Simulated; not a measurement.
# Ta: response to strain

Ta is deformed so: equal xy, yz and zx engineering shear strains of -2 %. What stress and forces result, by LAPW, PAW and all-electron datasets made for the crystal?

Method: DFT PBEsol, scalar-relativistic.

## (1) Starting point

It takes space group Fm-3m (No. 225, cubic). The conventional cell has a = 4.220 Å, b = 4.220 Å, c = 4.220 Å, α = 90.00°, β = 90.00°, γ = 90.00°. Around Ta (site symmetry m-3m) lie 12 Ta at 2.98 Å.

Structure file:

```xyz
1
Lattice="0.0000 2.1100 2.1100 2.1100 0.0000 2.1100 2.1100 2.1100 0.0000" Properties=species:S:1:pos:R:3 pbc="T T T"
Ta    0.0000    0.0000    0.0000
```

## (2) After the deformation

Space group Fm-3m before, R-3m after.

## (3) All-electron LAPW

Input file input.yaml:

```yaml
crystal:
  lattice:
    - [-0.0422, 2.0889, 2.0889]
    - [2.0889, -0.0422, 2.0889]
    - [2.0889, 2.0889, -0.0422]
  atoms:
    - { symbol: Ta, position: [0.0, 0.0, 0.0] }
kpoints:
  mp_grid: { grid: [15, 15, 15] }
  band_path:
    path:
      - [0.0, 0.0, 0.0]
      - [0.5, 0.5, 0.5]
      - [0.2551801333, 0.5, 0.7448198667]
      - [-0.2551801333, 0.2551801333, 0.5]
      - [0.0, 0.0, 0.5]
      - [0.0, 0.0, 0.0]
      - [-0.3775900666, 0.0, 0.3775900666]
      - [0.0, 0.3775900666, 0.6224099334]
      - [0.0, 0.5, 0.5]
    npoints: 5
scf:
  occupations: { method: fermi_dirac, width: 0.08 }
hamiltonian:
  xc: pbesol
  pseudopotentials: { kind: all_electron, lapw: { basis_error: 0.0005 } }
output:
  forces: true
  stress: true
  eigenvalues: true
```

Launch:

```sh
$ dft run input.yaml --threads 1 --pin off --max-ram 3072MiB --backend cpu --events-out ev --progress --plain --runs-dir out
```

The log of the run, cut to the lines that bear on the results:

```text
LAPW: plane waves up to 8.261 Å⁻¹, error target 5.0e-4 eV per atom; small_component_spin mean_spin; Ta in spheres of 1.477 Å, 37 of its electrons in bands, Dirac shells []
[...]
Pseudopotentials: kind: all_electron
Pseudopotential: Ta, LAPW, valence charge 37, Koelling and Harmon's equation, gaussian nucleus
Functional definition: PBEsol
[...]
Crystal: 1 atoms, lattice volume = 18.782 Å³
Basis set: ecut = 259.9782315804998 eV, 169 PW (Γ), exchange–correlation at level 2
Bands: 23, of which v1, the nominal top of the filled ones, is band 19 counted from 1 (18 counted from 0)
Symmetry: 12 space group operations
Space group: R-3m (ITA 166), of the structure as read, at distance tolerance 2.7e-5 Å
k-points: 344 of 3375
[...]
SCF iter   1: F=—  HF=-424443.286721 eV  |F-HF|=—  |Δ(HF+E_count)|=         —  Δρ=2.81e-2  dr2=9.05e-2  ethr=2.43e-4  ⟨swp⟩=3.0  Hψ=49973  notcnv=0
[...]
the basis was enlarged: its passes take 449.3 KiB over the memory plan, 1 of 1 planned eigensolver slots
[...]
SCF iter   8: F=-424443.107719 eV  HF=-424443.107719 eV  |F-HF|=5.05e-8  |Δ(HF+E_count)|=   4.01e-7  Δρ=2.23e-5  dr2=9.46e-8  ethr=4.90e-9  ⟨swp⟩=2.0  Hψ=23386  notcnv=0
[...]
NSCF: frozen V_eff on 41 k-points
SCF converged after 8 iterations
Free energy (F): -424443.107719 eV
[...]
E sigma→0 (E₀):  -424443.093380 eV
Entropy (-TS):   -0.028679 eV (-28.679 meV/atom)
Fermi energy:    23.876244 eV
[...]
--- Forces (eV/Å), atoms counted from 1 ---
  atom   1  Ta    -0.00000000    -0.00000000     0.00000000
[...]
--- Stress (GPa, compression-positive) ---
       -5.794660       0.980425       0.980425
        0.980425      -5.794660       0.980425
        0.980425       0.980425      -5.794660
  P = ⅓ Tr σ = -5.7947 GPa (-57.947 kbar)
--- Band table (eV; the first three rows and the last of 344) ---
  k-point 0: bands = ["-192.3707", "-192.3707", "-192.3505", "-192.3496", "-192.3496", "-43.6603", "-9.6830", "-9.6830", "-9.6121", "4.5502", "4.5508", "4.5508", "4.5538", "4.6054", "4.6168", "4.6168", "15.7612", "24.1323", "24.1323", "24.6701", "27.3224", "27.3224", "36.0349"]
[...]
```

Run time: 30 s. Hardware: 1 thread of Intel Xeon Platinum 8488C (Sapphire Rapids), shared host; peak memory 0.6 GiB.

In short: pressure -5.79 GPa; no gap.

## (4) Frozen-core PAW

Input file input.yaml:

```yaml
crystal:
  lattice:
    - [-0.0422, 2.0889, 2.0889]
    - [2.0889, -0.0422, 2.0889]
    - [2.0889, 2.0889, -0.0422]
  atoms:
    - { symbol: Ta, position: [0.0, 0.0, 0.0] }
kpoints:
  mp_grid: { grid: [15, 15, 15] }
scf:
  occupations: { method: fermi_dirac, width: 0.08 }
hamiltonian:
  xc: pbesol
  pseudopotentials: { kind: paw }
output:
  forces: true
  stress: true
  eigenvalues: true
  efg: { contact_densities: true }
  write_density: true
  write_potential: true
  elf: true
  volumetric_format: npy
```

Launch:

```sh
$ dft run input.yaml --threads 1 --pin off --max-ram 3072MiB --backend cpu --events-out ev --progress --plain --runs-dir out
```

The log of the run, cut to the lines that bear on the results:

```text
Ta: output.efg is read without spin–orbit coupling, which moves field gradients at and beside such atoms by some per cent and up to a factor of two; PAW files take it under magnetization.noncollinear and magnetization.spin_orbit
[...]
Pseudopotentials: kind: paw
Pseudopotential: Ta, paw, valence charge 13, recommended cutoff 420 eV (normal)
Functional definition: PBEsol
[...]
Crystal: 1 atoms, lattice volume = 18.782 Å³
Basis set: ecut = 420 eV, 337 PW (Γ), exchange–correlation on 40×40×40 points (8 copies of the dense FFT grid, shifted against one another)
Bands: 11, of which v1, the nominal top of the filled ones, is band 7 counted from 1 (6 counted from 0)
Symmetry: 12 space group operations
Space group: R-3m (ITA 166), of the structure as read, at distance tolerance 2.7e-5 Å
k-points: 344 of 3375
[...]
SCF converged after 6 iterations
Free energy (F): -9806.229846 eV
[...]
E sigma→0 (E₀):  -9806.215530 eV
Entropy (-TS):   -0.028631 eV (-28.631 meV/atom)
Fermi energy:    17.963049 eV
[...]
--- Forces (eV/Å), atoms counted from 1 ---
  atom   1  Ta    -0.00000000     0.00000000     0.00000000
[...]
--- Stress (GPa, compression-positive) ---
       -5.796443       0.998243       0.998243
        0.998243      -5.796443       0.998243
        0.998243       0.998243      -5.796443
  P = ⅓ Tr σ = -5.7964 GPa (-57.964 kbar)
--- PAW observables at the nuclei: V_zz in 10²¹ V/m², potentials from the cell's mean, atoms counted from 1 ---
  atom   1  Ta V_zz =    -0.234429   η = 0.0000   by run symmetry: allowed
            electrostatic potential = -14500.346356 V   contact ρ = 8144262.524307 e/Å³
--- Band table (eV; the first three rows and the last of 344) ---
  k-point 0: bands = ["-49.5649", "-15.5865", "-15.5865", "-15.5152", "9.8501", "18.2225", "18.2225", "18.7606", "21.4136", "21.4136", "30.1474"]
[...]
```

Wall time 5.5 s (1 thread of Intel Xeon Platinum 8488C (Sapphire Rapids), shared host); peak memory 0.45 GiB.

This run gives: pressure -5.80 GPa; no gap; Vzz Ta -0.23 (η = 0.00) (10²¹ V/m²).

The fields are shown in the conventional cell of this run's space group, carried over from its grid by interpolation.

Density in a lattice plane of the grid's cell (edges 3.01 and 7.16 Å, at 0.000 of the third edge), which holds Ta.

Ten even steps from '0' (0.18 e/Å³) to '9' (4.39 e/Å³):
```
9951000159
5410000014
0000000000
0000000000
0000000000
0000111000
0000121000
0000010000
0000000000
0000000000
0000000000
0000010000
0000121000
0000111000
0000000000
0000000000
0000000000
5410000014
9951000159
6972000279
```
Columns run along the first of these edges and rows up along the second, over one cell in 10 and 20 even steps from the bottom left corner. Atoms in the plane (fractional): Ta at (0.00, 0.00).

ELF in the same plane.

Ten even steps from '0' (0.00) to '9' (0.71):
```
6894353498
9842464248
3334555433
6664323466
9852222258
8742454247
7532565235
6532343235
7643333346
7765444567
7643333346
6532343235
7532565235
8742454247
9852222258
6664323466
3334555433
9842464248
6894353498
0595242595
```
Columns run along the first of these edges and rows up along the second, over one cell in 10 and 20 even steps from the bottom left corner. Atoms in the plane (fractional): Ta at (0.00, 0.00).

Both are smooth fields of the valence electrons: close to the nuclei they are not physical.

Outside the cores ELF peaks at 0.68 between the atoms, 1.8 Å from Ta.

## (5) Datasets made for this crystal

Changes to input.yaml since step 4:

```diff
@@ -13,3 +13,3 @@
   xc: pbesol
-  pseudopotentials: { kind: paw }
+  pseudopotentials: { kind: all_electron, datasets: crystal }
 output:
@@ -19,5 +19 @@
   efg: { contact_densities: true }
-  write_density: true
-  write_potential: true
-  elf: true
-  volumetric_format: npy
```

Launch:

```sh
$ dft run input.yaml --threads 1 --pin off --max-ram 3072MiB --backend cpu --events-out ev --progress --plain --runs-dir out
```

The log of the run, cut to the lines that bear on the results:

```text
[...]
Ta: output.efg is read without spin–orbit coupling, which moves field gradients at and beside such atoms by some per cent and up to a factor of two; PAW files take it under magnetization.noncollinear and magnetization.spin_orbit
[...]
Pseudopotentials: kind: all_electron
Pseudopotential: Ta, paw, valence charge 27, recommended cutoff 240 eV (normal), Koelling and Harmon's equation, gaussian nucleus
Functional definition: PBEsol
[...]
Crystal: 1 atoms, lattice volume = 18.782 Å³
Basis set: ecut = 240 eV, 169 PW (Γ), exchange–correlation on 30×30×30 points (8 copies of the dense FFT grid, shifted against one another)
Bands: 11, of which v1, the nominal top of the filled ones, is band 7 counted from 1 (6 counted from 0)
Symmetry: 12 space group operations
Space group: R-3m (ITA 166), of the structure as read, at distance tolerance 2.7e-5 Å
k-points: 344 of 3375
[...]
Fermi energy:    23.876168 eV
[...]
  The terms above E_closure are by the made datasets' own strengths, without shells solved beside the bands.
--- Forces (eV/Å), atoms counted from 1 ---
  atom   1  Ta    -0.00000000     0.00000000    -0.00000000
[...]
--- Stress (GPa, compression-positive) ---
       -5.795943       0.979403       0.979403
        0.979403      -5.795943       0.979403
        0.979403       0.979403      -5.795943
  P = ⅓ Tr σ = -5.7959 GPa (-57.959 kbar)
  It holds what live shells' own plane waves past their cutoff add
--- PAW observables at the nuclei: V_zz in 10²¹ V/m², potentials from the cell's mean, atoms counted from 1 ---
  atom   1  Ta V_zz =    -0.330788   η = 0.0000   by run symmetry: allowed
            electrostatic potential = -14497.554149 V   contact ρ = 8140283.645338 e/Å³
--- Band table (eV; the first three rows and the last of 344) ---
  k-point 0: bands = ["-43.6606", "-9.6831", "-9.6831", "-9.6125", "15.7612", "24.1322", "24.1322", "24.6699", "27.3224"]
[...]
```

Run time: 25 s. Hardware: 1 thread of Intel Xeon Platinum 8488C (Sapphire Rapids), shared host; peak memory 0.79 GiB.

Read from it: pressure -5.80 GPa; no gap; Vzz Ta -0.33 (η = 0.00) (10²¹ V/m²).

## (6) Side by side

Stress (GPa, compression positive):

| method | xx | yy | zz | yz | xz | xy |
| --- | --- | --- | --- | --- | --- | --- |
| LAPW | -5.79 | -5.79 | -5.79 | 0.98 | 0.98 | 0.98 |
| PAW | -5.80 | -5.80 | -5.80 | 1.00 | 1.00 | 1.00 |
| crystal datasets | -5.80 | -5.80 | -5.80 | 0.98 | 0.98 | 0.98 |

| method | pressure (GPa) | Vzz Ta (10²¹ V/m²) | SCF cycles, all passes |
| --- | --- | --- | --- |
| LAPW | -5.79 | – | 8 |
| PAW | -5.80 | -0.23 | 6 |
| crystal datasets | -5.80 | -0.33 | 8 |

## (7) Results

```
                                 quantity                                              value
                                 pressure  LAPW -5.79, PAW -5.80, crystal datasets -5.80 GPa
largest shear or deviatoric stress (LAPW)                                           0.98 GPa
```

In words: No run of the undeformed cell stands beside it, so the pressure holds what the given cell had before the change. PAW: stress within 0.02 GPa of LAPW. Crystal datasets: stress within 0.01 GPa of LAPW. Spin-orbit coupling is left out, though the cell holds Ta; in elements this heavy it can shift bands and gaps by tenths of an eV.
